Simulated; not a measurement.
Geometry optimisation, DFT PBEsol, scalar-relativistic, plane waves, PAW.

Input file:

```yaml
crystal:
  lattice:
    - [0.0, 4.4112, 4.4112]
    - [4.4112, 0.0, 4.4112]
    - [4.4112, 4.4112, 0.0]
  atoms:
    - { symbol: Mg, position: [0.0, 0.0, 0.0] }
    - { symbol: O, position: [0.25, 0.25, 0.25] }
    - { symbol: Mg, position: [0.0, 0.0, 0.5] }
    - { symbol: O, position: [0.25, 0.25, 0.75] }
    - { symbol: Mg, position: [0.0, 0.5, 0.0] }
    - { symbol: O, position: [0.25, 0.75, 0.25] }
    - { symbol: Mg, position: [0.0, 0.5, 0.5] }
    - { symbol: O, position: [0.25, 0.75, 0.75] }
    - { symbol: Mg, position: [0.5, 0.0, 0.0] }
    - { symbol: O, position: [0.75, 0.25, 0.25] }
    - { symbol: Mg, position: [0.5, 0.0, 0.5] }
    - { symbol: O, position: [0.75, 0.25, 0.75] }
    - { symbol: Mg, position: [0.5, 0.5, 0.0] }
    - { symbol: O, position: [0.75, 0.75, 0.25] }
    - { symbol: Mg, position: [0.5, 0.5, 0.5] }
    - { symbol: O, position: [0.75, 0.75, 0.75] }
    - { symbol: F, position: [0.129251, 0.61895315, 0.11535962], spin: 1.0 }
magnetization:
  spin_polarized: true
basis:
  ecutwfc: 420.0
kpoints:
  mp_grid: { grid: [3, 3, 3] }
hamiltonian:
  xc: pbesol
  pseudopotentials: { kind: paw, paw: { folder: soft_1 } }
scf:
  occupations: { method: gaussian, width: 0.02 }
  lower_state_search: "off"
relax:
  f_tol: 0.03
  max_steps: 60
  adjacent_minimum: "off"
```

Command:

```bash
$ dft run input.yaml --threads 4 --pin off --max-ram 10240MiB --backend cpu --events-out ev --progress --plain --runs-dir out
```

Question: Where does it end, and by what steps?

Answer: The forces met the threshold. Limits of this set-up: coarse k mesh, PAW files made for another functional, a small cell, in which the defect meets its images, a typed lattice constant that wasn't relaxed here. After 10 steps the energy has fallen by 3.331 eV; F17 moved furthest, 0.58 Å.

| step | energy less start (eV) | largest force component (eV/Å) | accepted |
| --- | --- | --- | --- |
| 0 | 0.0000 | 3.348 | yes |
| 1 | -2.1207 | 1.359 | yes |
| 2 | -2.6797 | 0.689 | yes |
| 3 | -2.8404 | 0.690 | yes |
| 4 | -3.0231 | 0.990 | yes |
| 5 | -3.1387 | 0.860 | yes |
| 6 | -3.2637 | 0.314 | yes |
| 7 | -3.2653 | 0.385 | yes |
| 8 | -3.3263 | 0.095 | yes |
| 9 | -3.3302 | 0.048 | yes |
| 10 | -3.3313 | 0.013 | yes |

```xyz
17
Lattice="0.0000 4.4112 4.4112 4.4112 0.0000 4.4112 4.4112 4.4112 0.0000" Properties=species:S:1:pos:R:3
Mg -0.129 0.019 -0.021
O 2.217 2.546 1.863
Mg 2.219 2.117 -0.087
O 4.538 4.429 2.224
Mg 2.190 -0.164 2.043
O 4.477 2.229 4.436
Mg 4.284 2.184 2.224
O 6.628 4.068 4.752
Mg 0.152 2.239 2.171
O 2.267 4.414 4.407
Mg 2.221 4.496 2.292
O 4.539 6.596 4.392
Mg 2.191 2.367 4.573
O 4.478 4.385 6.592
Mg 4.563 4.375 4.446
O 6.678 6.611 6.620
F 2.661 1.102 3.308
```

Whether the end is a true minimum wasn't checked by a vibrational analysis.

Run time: 84 s on 4 threads of Arm Neoverse V2 (shared host), peak memory 0.76 GiB.
